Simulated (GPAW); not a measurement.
Runs of GPAW 26.7.0 on MnS. The structure is cubic, space group Fm-3m (No. 225). The conventional cell has a = 5.209 Å, b = 5.209 Å, c = 5.209 Å, α = 90.00°, β = 90.00°, γ = 90.00°. Mn (site symmetry m-3m) has 6 S at 2.60 Å as nearest neighbours. S (site symmetry m-3m) has 6 Mn at 2.60 Å as nearest neighbours. 

```csv
level,gap on the mesh (eV),pressure (GPa),moment (μB),relaxed volume (Å³/atom)
PBEsol+D3(BJ)+ATM,none,0.0,3.93,(c)
PBEsol+D4,none,0.0,3.93,14.56
PBEsol+D3(BJ),none,0.2,3.92,(a)
PBEsol+D3,none,0.0,3.95,(b)
PBEsol,none,-0.2,3.98,14.98
```

Alike in all rows: task relaxation of cell and atoms; potentials or basis PAW data sets generated in the run's folder for this functional, pw; spin collinear, ferromagnetic start; cell relaxed; k mesh 9 × 9 × 9; cutoff (eV) 600; smearing fermi-dirac 0.05 eV.

Q: Estimate the missing entries.

A: (a) 14.47; (b) 14.77; (c) 14.55.

Caveats: each step starts from the last one's moments, so a moment once lost doesn't come back; the real-space grid changes only in steps as the cell moves; the volume moved by over 15 % at a fixed basis, so the end points are rough; a cell with one magnetic atom can't hold antiferromagnetic order, which such compounds often take; semilocal functionals often make such compounds metallic where correlation or magnetic order opens a gap, which also shifts bond lengths; pairwise dispersion overbinds metals, which lowers pressure and volume (some runs).

A gap of «none» marks a metal or a gap under the smearing width.

Timing: 5 timed runs behind this (inputs of 2 atoms) needed 2 to 4.1 min of wall time each (median 2.1 min), on one thread of Arm Neoverse V2. Of these: PBEsol+D3 cell relaxation, 2 min; PBEsol+D3(BJ) cell relaxation, 2.1 min; PBEsol cell relaxation, 2.1 min; PBEsol+D4 cell relaxation, 4.1 min. The times give a sense of scale, and aren't a controlled comparison. The hosts were shared, so the times are rough.
